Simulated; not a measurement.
# LiNbO3: a trial structure relaxed, part 2 of 3

Where does LiNbO3 go from the start given, structure listed in a database for this formula (R-3c, No. 167)?

DFT r2SCAN, scalar-relativistic, plane waves, PAW. The steps go on from the part before.

## (3) A loose first relaxation

input.yaml reads:

```yaml
crystal:
  lattice:
    - [2.6347188739, 1.5211556511, 4.6343661322]
    - [-2.6347188739, 1.5211556511, 4.6343661322]
    - [0.0, -3.0423113022, 4.6343661322]
  atoms:
    - { symbol: Li, position: [0.25, 0.25, 0.25] }
    - { symbol: Li, position: [0.75, 0.75, 0.75] }
    - { symbol: Nb, position: [0.5, 0.5, 0.5] }
    - { symbol: Nb, position: [0.0, 0.0, 0.0] }
    - { symbol: O, position: [0.12963, 0.37037, 0.75] }
    - { symbol: O, position: [0.37037, 0.75, 0.12963] }
    - { symbol: O, position: [0.87037, 0.62963, 0.25] }
    - { symbol: O, position: [0.25, 0.87037, 0.62963] }
    - { symbol: O, position: [0.62963, 0.25, 0.87037] }
    - { symbol: O, position: [0.75, 0.12963, 0.37037] }
basis:
  ecutwfc: 500
kpoints:
  mp_grid: { grid: [6, 6, 6] }
hamiltonian:
  xc: r2scan
scf:
  occupations: { method: gaussian, width: 0.1 }
  lower_state_search: "off"
output:
  forces: true
  stress: true
  eigenvalues: true
relax:
  adjacent_minimum: "off"
  f_tol: 0.04
  max_steps: 70
  cell: { stress_tol: 0.4 }
```

The run is started by

```console
> dft run input.yaml --threads 1 --pin off --max-ram 3072MiB --backend cpu --events-out ev --progress --plain --runs-dir out
```

The log of the run:

```text
Warning: RAYON_NUM_THREADS=1 ignored (pool sized by the plan → 1); use --threads N
Engine: dft, aarch64-unknown-linux-gnu
Pseudopotentials: kind: paw
Pseudopotential: Li, paw, valence charge 3, recommended cutoff 500 eV (meta_gga), Li.paw
Pseudopotential: Nb, paw, valence charge 13, recommended cutoff 500 eV (meta_gga), Nb.paw
Pseudopotential: O, paw, valence charge 6, recommended cutoff 500 eV (meta_gga), O.paw
Functional definition: r2SCAN
  parameter k0 = 0.174
  parameter k1 = 0.065
  parameter a1 = 4.9479
  exchange = r2scan_x(k0 = k0, k1 = k1, a1 = a1)
  correlation = r2scan_c
Crystal: 10 atoms, lattice volume = 111.442 Å³
Basis set: ecut = 500 eV, 2819 PW (Γ), exchange–correlation on 180×180×180 points (64 copies of the dense FFT grid, shifted against one another)
Bands: 44, of which v1, the nominal top of the filled ones, is band 34 counted from 1 (33 counted from 0)
Symmetry: 12 space group operations
Space group: R-3c (ITA 167), of the structure as read, at distance tolerance 4.8e-5 Å
k-points: 32 of 216
Non-local potential: Li, projectors of the file, l = 0: 3, l = 1: 2, l = 2: 1
Non-local potential: Nb, projectors of the file, l = 0: 3, l = 1: 2, l = 2: 2, l = 3: 1
Non-local potential: O, projectors of the file, l = 0: 2, l = 1: 2, l = 2: 1
PAW form: soft (Blöchl's): semilocal exchange-correlation on the pseudo side does not see the compensation charge
PAW frozen core: Nb, regenerated for the run's functional (the file was generated under x = pbe(κ = 0.804, μ = 0.2195149727645171), c = pbe(β = 0.06672455060314922))
PAW frozen core: O, regenerated for the run's functional (the file was generated under x = pbe(κ = 0.804, μ = 0.2195149727645171), c = pbe(β = 0.06672455060314922))
PAW one-centre angular grid: Li, 302 points (default); XC on 327 of its mesh's 2665 points in the sphere
PAW one-centre angular grid: Nb, 590 points (default); XC on 160 Gauss nodes
PAW one-centre angular grid: O, 302 points (default); XC on 160 Gauss nodes
Initial density: superposition of atomic densities (neutral atoms: chi_scale 0, normalization atom), corrected by the library's trained network
Initial wavefunctions: pseudopotential atomic-orbital guess
Functional: x = r2scan, c = r2scan; τ floored in thin density (d = 2e-4 eV/Å³)
SCF iter   1: F=-12960.584973 eV  HF=-12960.910232 eV  |F-HF|=3.25e-1  |Δ(HF+E_count)|=         —  Δρ=1.81e-2  dr2=5.33e-1  dr2_τ=5.36e-1  ethr=1.77e-3  ⟨swp⟩=6.0  Hψ=5590  notcnv=0
preconditioner: auto → Resta (q_TF=auto, 2.513 Å⁻¹)  ε∞=5.0  [insulator: Δε(μ)=3.255 eV  Ē_g=12.204 eV  σ=0.100 eV  W_gap=1.00  n_scr=26 (ndim 8)  ℏωp=24.4 eV  f_vac=0.013  D(μ)=0.00/eV (n_scr^D=0)  ε∞_Penn≈5.0]
SCF iter   2: F=-12960.903872 eV  HF=-12960.919706 eV  |F-HF|=1.58e-2  |Δ(HF+E_count)|=   9.47e-3  Δρ=8.46e-3  dr2=2.97e-2  dr2_τ=3.28e-2  ethr=7.84e-4  ⟨swp⟩=2.4  Hψ=2576  notcnv=0  defer=113
SCF iter   3: F=-12960.913291 eV  HF=-12960.916127 eV  |F-HF|=2.84e-3  |Δ(HF+E_count)|=   3.58e-3  Δρ=3.17e-3  dr2=6.90e-3  dr2_τ=6.38e-4  ethr=4.37e-5  ⟨swp⟩=2.0  Hψ=2191  notcnv=0  defer=113
SCF iter   4: F=-12960.915289 eV  HF=-12960.915325 eV  |F-HF|=3.66e-5  |Δ(HF+E_count)|=   8.02e-4  Δρ=1.07e-3  dr2=5.89e-4  dr2_τ=7.96e-5  ethr=1.02e-5  ⟨swp⟩=2.5  Hψ=2028  notcnv=0  defer=113
SCF iter   5: F=-12960.915386 eV  HF=-12960.915398 eV  |F-HF|=1.18e-5  |Δ(HF+E_count)|=   7.23e-5  Δρ=1.79e-4  dr2=3.56e-5  dr2_τ=2.23e-6  ethr=8.67e-7  ⟨swp⟩=2.4  Hψ=2444  notcnv=0  defer=113
SCF iter   6: F=-12960.915587 eV  HF=-12960.915587 eV  |F-HF|=8.83e-8  |Δ(HF+E_count)|=   1.90e-4  Δρ=1.83e-5  dr2=2.77e-7  dr2_τ=5.58e-8  ethr=5.24e-8  ⟨swp⟩=2.8  Hψ=2393  notcnv=0  defer=113
SCF iter   7: F=-12960.915587 eV  HF=-12960.915587 eV  |F-HF|=3.73e-9  |Δ(HF+E_count)|=   1.71e-7  Δρ=2.20e-6  dr2=6.12e-9  dr2_τ=2.23e-10  ethr=1.47e-10  ⟨swp⟩=9.3  Hψ=5928  notcnv=0
SCF 1 converged in 7 iterations: F = -12960.915587 eV  dr2 = 6.12e-9
relax step   1: F+E_penalty+E_count = -12960.91558745 eV  Δ(F+E_penalty+E_count) = +0.000e0 eV  max|allowed force component| = 3.102e-1 eV/Å  Δτ_max = 0.0000 Å  P = -9.381 GPa  Ω = 111.442 Å³  (7 SCF iters, dr2 threshold 1.00e-7 eV, accepted)
Crystal: 10 atoms, lattice volume = 106.224 Å³
Basis set: ecut = 500 eV, 2699 PW (Γ), exchange–correlation on 180×180×180 points (64 copies of the dense FFT grid, shifted against one another)
Initial density: handed on by an earlier stage of this run
Initial wavefunctions: those handed on with the density
iter 1 solved again at ethr=7.11e-5 eV; its pass at ethr=3.10e-3 eV (dr2=4.83e-2 eV) is discarded
SCF iter   1: F=-12961.040889 eV  HF=-12960.940515 eV  |F-HF|=1.00e-1  |Δ(HF+E_count)|=         —  Δρ=7.84e-3  dr2=4.83e-2  dr2_τ=1.96e-1  ethr=7.11e-5  ⟨swp⟩=1.0  Hψ=7769  notcnv=0
preconditioner: auto → Resta (q_TF=auto, 2.533 Å⁻¹)  ε∞=5.0  [insulator: Δε(μ)=3.006 eV  Ē_g=12.423 eV  σ=0.100 eV  W_gap=1.00  n_scr=26 (ndim 8)  ℏωp=25.0 eV  f_vac=0.008  D(μ)=0.00/eV (n_scr^D=0)  ε∞_Penn≈5.0]
SCF iter   2: F=-12961.063038 eV  HF=-12961.064014 eV  |F-HF|=9.75e-4  |Δ(HF+E_count)|=   1.23e-1  Δρ=2.94e-3  dr2=6.53e-3  dr2_τ=1.31e-3  ethr=7.11e-5  ⟨swp⟩=2.0  Hψ=2816  notcnv=0
SCF iter   3: F=-12961.064406 eV  HF=-12961.064429 eV  |F-HF|=2.28e-5  |Δ(HF+E_count)|=   4.16e-4  Δρ=1.13e-3  dr2=9.06e-4  dr2_τ=1.44e-4  ethr=9.60e-6  ⟨swp⟩=2.8  Hψ=2689  notcnv=0
SCF iter   4: F=-12961.064750 eV  HF=-12961.064739 eV  |F-HF|=1.13e-5  |Δ(HF+E_count)|=   3.10e-4  Δρ=2.68e-4  dr2=3.44e-5  dr2_τ=8.76e-6  ethr=1.33e-6  ⟨swp⟩=2.0  Hψ=1935  notcnv=0
SCF iter   5: F=-12961.064753 eV  HF=-12961.064756 eV  |F-HF|=2.79e-6  |Δ(HF+E_count)|=   1.65e-5  Δρ=6.43e-5  dr2=5.02e-6  dr2_τ=4.68e-7  ethr=5.06e-8  ⟨swp⟩=2.6  Hψ=2357  notcnv=0
SCF iter   6: F=-12961.064755 eV  HF=-12961.064755 eV  |F-HF|=3.01e-7  |Δ(HF+E_count)|=   1.09e-7  Δρ=1.92e-5  dr2=4.54e-7  dr2_τ=4.57e-8  ethr=1.47e-9  ⟨swp⟩=6.3  Hψ=5542  notcnv=0
SCF 2 converged in 6 iterations: F = -12961.064755 eV  dr2 = 4.54e-7
relax step   2: F+E_penalty+E_count = -12961.06475518 eV  Δ(F+E_penalty+E_count) = -1.492e-1 eV  max|allowed force component| = 1.100e-1 eV/Å  Δτ_max = 0.0087 Å  P = +0.970 GPa  Ω = 106.224 Å³  energy of the carried Pulay correction = +2.721e-3 eV  (6 SCF iters, dr2 threshold 1.00e-6 eV, accepted)
Crystal: 10 atoms, lattice volume = 106.675 Å³
Basis set: ecut = 500 eV, 2729 PW (Γ), exchange–correlation on 180×180×180 points (64 copies of the dense FFT grid, shifted against one another)
iter 1 solved again at ethr=1.22e-6 eV; its pass at ethr=3.10e-3 eV (dr2=8.26e-4 eV) is discarded
SCF iter   1: F=-12961.069402 eV  HF=-12961.067150 eV  |F-HF|=2.25e-3  |Δ(HF+E_count)|=         —  Δρ=9.66e-4  dr2=8.31e-4  dr2_τ=7.30e-3  ethr=1.22e-6  ⟨swp⟩=2.2  Hψ=7255  notcnv=0
preconditioner: auto → Resta (q_TF=auto, 2.531 Å⁻¹)  ε∞=5.1  [insulator: Δε(μ)=2.970 eV  Ē_g=12.332 eV  σ=0.100 eV  W_gap=1.00  n_scr=26 (ndim 8)  ℏωp=24.9 eV  f_vac=0.011  D(μ)=0.00/eV (n_scr^D=0)  ε∞_Penn≈5.1]
SCF iter   2: F=-12961.069674 eV  HF=-12961.069739 eV  |F-HF|=6.50e-5  |Δ(HF+E_count)|=   2.59e-3  Δρ=5.50e-4  dr2=2.81e-4  dr2_τ=1.97e-5  ethr=1.22e-6  ⟨swp⟩=2.0  Hψ=2370  notcnv=0
SCF iter   3: F=-12961.069722 eV  HF=-12961.069735 eV  |F-HF|=1.24e-5  |Δ(HF+E_count)|=   4.11e-6  Δρ=2.00e-4  dr2=3.19e-5  dr2_τ=5.51e-6  ethr=4.13e-7  ⟨swp⟩=2.0  Hψ=2080  notcnv=0
SCF iter   4: F=-12961.069733 eV  HF=-12961.069739 eV  |F-HF|=6.25e-6  |Δ(HF+E_count)|=   4.31e-6  Δρ=1.07e-4  dr2=1.08e-5  dr2_τ=2.17e-6  ethr=4.69e-8  ⟨swp⟩=2.0  Hψ=2144  notcnv=0
SCF iter   5: F=-12961.069738 eV  HF=-12961.069738 eV  |F-HF|=2.59e-7  |Δ(HF+E_count)|=   6.04e-7  Δρ=3.31e-5  dr2=1.19e-6  dr2_τ=7.17e-8  ethr=1.59e-8  ⟨swp⟩=2.8  Hψ=2155  notcnv=0
SCF iter   6: F=-12961.069738 eV  HF=-12961.069738 eV  |F-HF|=1.55e-8  |Δ(HF+E_count)|=   1.03e-7  Δρ=9.57e-6  dr2=1.06e-7  dr2_τ=3.47e-9  ethr=1.47e-9  ⟨swp⟩=5.2  Hψ=4430  notcnv=0
SCF 3 converged in 6 iterations: F = -12961.069738 eV  dr2 = 1.06e-7
relax step   3: F+E_penalty+E_count = -12961.06973843 eV  Δ(F+E_penalty+E_count) = -4.983e-3 eV  max|allowed force component| = 5.939e-2 eV/Å  Δτ_max = 0.0037 Å  P = -0.182 GPa  Ω = 106.675 Å³  energy of the carried Pulay correction = +2.481e-3 eV  (6 SCF iters, dr2 threshold 1.00e-6 eV, accepted)
Crystal: 10 atoms, lattice volume = 106.441 Å³
Basis set: ecut = 500 eV, 2711 PW (Γ), exchange–correlation on 180×180×180 points (64 copies of the dense FFT grid, shifted against one another)
iter 1 solved again at ethr=1.02e-6 eV; its pass at ethr=3.10e-3 eV (dr2=6.96e-4 eV) is discarded
SCF iter   1: F=-12961.071305 eV  HF=-12961.071893 eV  |F-HF|=5.87e-4  |Δ(HF+E_count)|=         —  Δρ=7.15e-4  dr2=7.03e-4  dr2_τ=1.29e-2  ethr=1.02e-6  ⟨swp⟩=2.0  Hψ=5580  notcnv=0
preconditioner: auto → Resta (q_TF=auto, 2.532 Å⁻¹)  ε∞=5.1  [insulator: Δε(μ)=2.980 eV  Ē_g=12.332 eV  σ=0.100 eV  W_gap=1.00  n_scr=26 (ndim 8)  ℏωp=24.9 eV  f_vac=0.011  D(μ)=0.00/eV (n_scr^D=0)  ε∞_Penn≈5.1]
SCF iter   2: F=-12961.071527 eV  HF=-12961.071622 eV  |F-HF|=9.55e-5  |Δ(HF+E_count)|=   2.70e-4  Δρ=4.21e-4  dr2=2.29e-4  dr2_τ=2.06e-5  ethr=1.02e-6  ⟨swp⟩=2.0  Hψ=2560  notcnv=0
SCF iter   3: F=-12961.071551 eV  HF=-12961.071583 eV  |F-HF|=3.22e-5  |Δ(HF+E_count)|=   3.91e-5  Δρ=2.31e-4  dr2=6.29e-5  dr2_τ=1.14e-5  ethr=3.37e-7  ⟨swp⟩=2.0  Hψ=2064  notcnv=0
SCF iter   4: F=-12961.071761 eV  HF=-12961.071760 eV  |F-HF|=4.17e-7  |Δ(HF+E_count)|=   1.77e-4  Δρ=7.27e-5  dr2=3.96e-6  dr2_τ=3.21e-7  ethr=9.25e-8  ⟨swp⟩=2.0  Hψ=1864  notcnv=0
SCF iter   5: F=-12961.071761 eV  HF=-12961.071762 eV  |F-HF|=2.63e-7  |Δ(HF+E_count)|=   1.39e-6  Δρ=2.11e-5  dr2=7.21e-7  dr2_τ=7.23e-8  ethr=5.82e-9  ⟨swp⟩=2.0  Hψ=1984  notcnv=0
SCF iter   6: F=-12961.071762 eV  HF=-12961.071762 eV  |F-HF|=5.58e-8  |Δ(HF+E_count)|=   2.62e-8  Δρ=9.31e-6  dr2=1.26e-7  dr2_τ=3.57e-9  ethr=3.24e-10  ⟨swp⟩=4.3  Hψ=4028  notcnv=0
SCF 4 converged in 6 iterations: F = -12961.071762 eV  dr2 = 1.26e-7
relax step   4: F+E_penalty+E_count = -12961.07176161 eV  Δ(F+E_penalty+E_count) = -2.023e-3 eV  max|allowed force component| = 1.697e-2 eV/Å  Δτ_max = 0.0071 Å  P = -0.201 GPa  Ω = 106.441 Å³  energy of the carried Pulay correction = +2.606e-3 eV  (6 SCF iters, dr2 threshold 2.20e-7 eV, accepted)
Basis set: ecut = 500 eV, 2711 PW (Γ), exchange–correlation on 160×160×160 points (64 copies of the dense FFT grid, shifted against one another)
Initial wavefunctions: pseudopotential atomic-orbital guess (no wavefunctions were taken with the density)
iter 1 solved again at ethr=4.64e-8 eV; its pass at ethr=3.10e-3 eV (dr2=3.16e-5 eV) is discarded
SCF iter   1: F=-12961.068810 eV  HF=-12961.068804 eV  |F-HF|=5.31e-6  |Δ(HF+E_count)|=         —  Δρ=1.59e-4  dr2=2.74e-6  dr2_τ=1.46e-5  ethr=4.64e-8  ⟨swp⟩=3.2  Hψ=9279  notcnv=0
preconditioner: auto → Resta (q_TF=auto, 2.532 Å⁻¹)  ε∞=5.1  [insulator: Δε(μ)=2.970 eV  Ē_g=12.325 eV  σ=0.100 eV  W_gap=1.00  n_scr=26 (ndim 8)  ℏωp=24.9 eV  f_vac=0.011  D(μ)=0.00/eV (n_scr^D=0)  ε∞_Penn≈5.1]
SCF iter   2: F=-12961.068810 eV  HF=-12961.068809 eV  |F-HF|=1.22e-6  |Δ(HF+E_count)|=   4.79e-6  Δρ=8.30e-5  dr2=8.20e-7  dr2_τ=9.01e-7  ethr=4.03e-9  ⟨swp⟩=2.3  Hψ=2200  notcnv=0
SCF iter   3: F=-12961.068810 eV  HF=-12961.068811 eV  |F-HF|=2.49e-7  |Δ(HF+E_count)|=   1.37e-6  Δρ=2.08e-5  dr2=3.27e-7  dr2_τ=8.60e-8  ethr=1.21e-9  ⟨swp⟩=2.0  Hψ=2176  notcnv=0
SCF iter   4: F=-12961.068811 eV  HF=-12961.068811 eV  |F-HF|=2.05e-9  |Δ(HF+E_count)|=   4.64e-8  Δρ=2.44e-6  dr2=7.51e-9  dr2_τ=5.15e-10  ethr=4.81e-10  ⟨swp⟩=2.8  Hψ=2204  notcnv=0
SCF iter   5: F=-12961.068811 eV  HF=-12961.068811 eV  |F-HF|=3.31e-10  |Δ(HF+E_count)|=  9.75e-10  Δρ=8.12e-7  dr2=8.07e-10  dr2_τ=5.82e-11  ethr=9.41e-12  ⟨swp⟩=5.3  Hψ=4614  notcnv=0
SCF 5 converged in 5 iterations: F = -12961.068811 eV  dr2 = 8.07e-10
relax step   5: F+E_penalty+E_count = -12961.06881051 eV  Δ(F+E_penalty+E_count) = +2.951e-3 eV  max|allowed force component| = 1.692e-2 eV/Å  Δτ_max = 0.0000 Å  P = -0.180 GPa  Ω = 106.441 Å³  stress off target by 1.93e-1 GPa  SCF on the basis re-selected at this cell (its energy is not comparable with the rows above)  (5 SCF iters)
basis re-selected at this cell: Δ(F+E_penalty+E_count) = +2.951e-3 eV, ΔP = +0.022 GPa vs the last step (what re-selecting the basis moved, of the pressure what is left beyond the Pulay correction that the steps carried, after the strain that the cell walked since its last selection, with what the two solves' SCF thresholds leave and, on support functions, any second-order correction that the steps lacked; it is no measure of the basis error at this ecutwfc). The dense FFT grid was sized anew with the basis: this SCF ran on 40×40×40 points, the steps before it on 45×45×45, so part of this shift can come from that change (see relax.cell in the input reference). This SCF's stress stands 1.93e-1 GPa from its target on what of the cell is left free (relax.cell.stress_tol is 4.00e-1 GPa) and its largest allowed force component is 1.69e-2 eV/Å (relax.f_tol is 4.00e-2 eV/Å): within both
SCF converged after 5 iterations
Free energy (F): -12961.068811 eV
Harris-Foulkes:  -12961.068811 eV  (|F-HF|=3.31e-10)
Internal energy: -12961.068811 eV  (E = F + TS)
E sigma→0 (E₀):  -12961.068811 eV
Fermi energy:    8.527822 eV
--- Per-component energies (eV) ---
  E_band       = -584.856086
  E_kinetic    = 1890.294329
  E_local      = -4280.325884  (includes V_loc(G=0)·N_el)
  E_nonlocal   = 442.969763
  E_hartree    = 1447.800189
  E_xc         = -804.008113
  E_vxc        = -1141.812590  (∫ρ·V_xc dr)
  E_paw        = -7179.734392  (= ΣΔE_a)
  E_vpaw       = -464.105149  (= ΣTr[D̂ρ^β])
  E_aug_tail   = 0.006183  (compensation charges beyond the density's cutoff)
  E_vtau       = 72.516209  (kinetic-family band-sum trace: ∫τ·v_τ [+ j·A + Jᵃ·Aᵃ] dr)
  E_ewald      = -4477.494380
  E_core_change = -0.576507  (= ΣΔE_core)
  E_smearing   = -0.000000  (= −TS)
  E_closure    = -0.000000  (closes the sum)
  Σ components = -12961.068811   (vs F -12961.068811, Δ=0.00e0)
--- Forces (eV/Å), atoms counted from 1 ---
  atom   1  Li     0.00000000    -0.00000000    -0.00000000
  atom   2  Li     0.00000000     0.00000000     0.00000000
  atom   3  Nb     0.00000000     0.00000000    -0.00000000
  atom   4  Nb     0.00000000     0.00000000    -0.00000000
  atom   5  O     -0.01692091    -0.00000000    -0.00000000
  atom   6  O      0.00846046     0.01465394    -0.00000000
  atom   7  O      0.01692091     0.00000000     0.00000000
  atom   8  O     -0.00846046     0.01465394    -0.00000000
  atom   9  O     -0.00846046    -0.01465394     0.00000000
  atom  10  O      0.00846046    -0.01465394     0.00000000
  max |Σ_I F_I| component: 6.94e-18 eV/Å
--- Stress (GPa, compression-positive) ---
       -0.193286      -0.000000      -0.000000
       -0.000000      -0.193286       0.000000
       -0.000000       0.000000      -0.152308
  P = ⅓ Tr σ = -0.1796 GPa (-1.796 kbar)
--- Band table (eV; the first three rows and the last of 32) ---
  k-point 0: bands = ["-49.1181", "-49.1013", "-36.9475", "-36.9456", "-24.6283", "-24.6283", "-24.6139", "-24.4338", "-24.4338", "-24.3953", "-11.0324", "-10.5433", "-10.5433", "-9.2430", "-9.2383", "-9.2383", "1.9771", "1.9771", "2.4369", "2.5678", "2.5678", "3.5726", "4.7536", "4.7536", "5.3451", "5.6599", "6.2766", "6.5487", "6.5487", "6.7713", "6.7713", "6.8223", "6.8223", "6.9720", "10.0611", "10.0611", "10.2173", "12.1745", "12.1745", "13.1652", "14.9088", "15.0045", "15.0045", "18.6485"]
  k-point 1: bands = ["-49.1169", "-49.1024", "-36.9474", "-36.9457", "-24.6165", "-24.6159", "-24.5998", "-24.4480", "-24.4475", "-24.4105", "-10.9226", "-10.4690", "-10.4653", "-9.3668", "-9.3395", "-9.3381", "2.1814", "2.2038", "2.6136", "2.6893", "2.7074", "3.5808", "4.5694", "4.6963", "5.0920", "5.5434", "6.0321", "6.1912", "6.3777", "6.5993", "6.6656", "6.7375", "6.8993", "6.9757", "10.3202", "10.3855", "10.5148", "12.2834", "12.2891", "12.9538", "14.9497", "15.0538", "15.2796", "18.2491"]
  k-point 2: bands = ["-49.1138", "-49.1054", "-36.9471", "-36.9461", "-24.5834", "-24.5816", "-24.5610", "-24.4861", "-24.4844", "-24.4517", "-10.6178", "-10.2659", "-10.2480", "-9.7044", "-9.5945", "-9.5938", "2.7222", "2.7363", "3.0117", "3.1059", "3.2075", "3.6556", "4.1274", "4.3923", "4.4327", "5.0734", "5.2096", "5.3237", "6.2919", "6.6092", "6.6595", "6.6775", "6.9085", "6.9190", "10.9501", "11.0005", "11.1731", "12.2111", "12.2309", "12.4443", "15.2241", "15.4823", "16.0999", "17.4513"]
  k-point 31: bands = ["-49.1097", "-49.1097", "-36.9466", "-36.9466", "-24.5331", "-24.5331", "-24.5331", "-24.5331", "-24.5088", "-24.5088", "-10.1929", "-10.1929", "-9.9299", "-9.9299", "-9.9299", "-9.9299", "3.2605", "3.2605", "3.2605", "3.2605", "3.7814", "3.7814", "4.1309", "4.1309", "4.1309", "4.1309", "4.6316", "4.6316", "6.4292", "6.4292", "6.7276", "6.7276", "6.7276", "6.7276", "11.6845", "11.6845", "11.9582", "11.9582", "11.9582", "11.9582", "16.2938", "16.2938", "16.2938", "16.2938"]
--- Relaxed structure (4 steps of the walk, 4 accepted, 1 SCFs on fresh bases) ---
  F+E_penalty+E_count = -12961.06881051 eV   max|allowed force component| = 1.692e-2 eV/Å   (the final SCF, on the basis selected at the relaxed cell)
  cell:  # Å, volume = 106.4412 Å³
    - [2.594603869718749, 1.497995242622564, 4.564331692925377]
    - [-2.594603869718749, 1.497995242622564, 4.564331692925377]
    - [-4.026118668132881e-34, -2.995990485245129, 4.564331692925377]
  atoms:
    - { symbol: Li, position: [0.25000000000000006, 0.25000000000000006, 0.25000000000000006] }
    - { symbol: Li, position: [0.7500000000000002, 0.7500000000000002, 0.7500000000000001] }
    - { symbol: Nb, position: [0.5000000000000001, 0.5000000000000001, 0.5000000000000001] }
    - { symbol: Nb, position: [2.0870739305760717e-20, -7.789065948062379e-20, 5.701992017486288e-20] }
    - { symbol: O, position: [0.1292283041747791, 0.37077169582522107, 0.7500000000000002] }
    - { symbol: O, position: [0.37077169582522107, 0.7500000000000002, 0.12922830417477904] }
    - { symbol: O, position: [0.8707716958252212, 0.6292283041747792, 0.2500000000000001] }
    - { symbol: O, position: [0.2500000000000001, 0.8707716958252211, 0.6292283041747792] }
    - { symbol: O, position: [0.6292283041747792, 0.2500000000000001, 0.8707716958252212] }
    - { symbol: O, position: [0.7500000000000001, 0.12922830417477915, 0.37077169582522107] }
```

It took 1.7 min on 1 thread of Arm Neoverse V2, shared host; peak memory 0.87 GiB.

The steps of the relaxation:

| step | energy from step 1 (eV/cell) | largest force component (eV/Å) | pressure (GPa) | volume (Å³) |
| --- | --- | --- | --- | --- |
| 1 | 0.0000 | 0.3102 | -9.38 | 111.44 |
| 2 | -0.1492 | 0.1100 | 0.97 | 106.22 |
| 3 | -0.1542 | 0.0594 | -0.18 | 106.68 |
| 4 | -0.1562 | 0.0170 | -0.20 | 106.44 |
| 5 | -0.1532 | 0.0169 | -0.18 | 106.44 |

Step 1 is the start. Step 5 repeats the geometry before it on a plane-wave basis chosen anew for that cell, so its energy need not be comparable with the rows above.

Lengths and angles in the start's conventional setting:

|  | before | after | change |
| --- | --- | --- | --- |
| a (Å) | 5.269 | 5.189 | -1.5 % |
| b (Å) | 5.269 | 5.189 | -1.5 % |
| c (Å) | 13.903 | 13.693 | -1.5 % |
| volume (Å³/atom) | 11.14 | 10.64 | -4.5 % |
| shortest distance (Å) | 2.000 | 1.968 | -1.6 % |
| space group (0.01 Å) | R-3c | R-3c | same |

Forces and stress were held to the start's 12 operations: a distortion of lower symmetry was not tested.

[end of part 2 of 3]
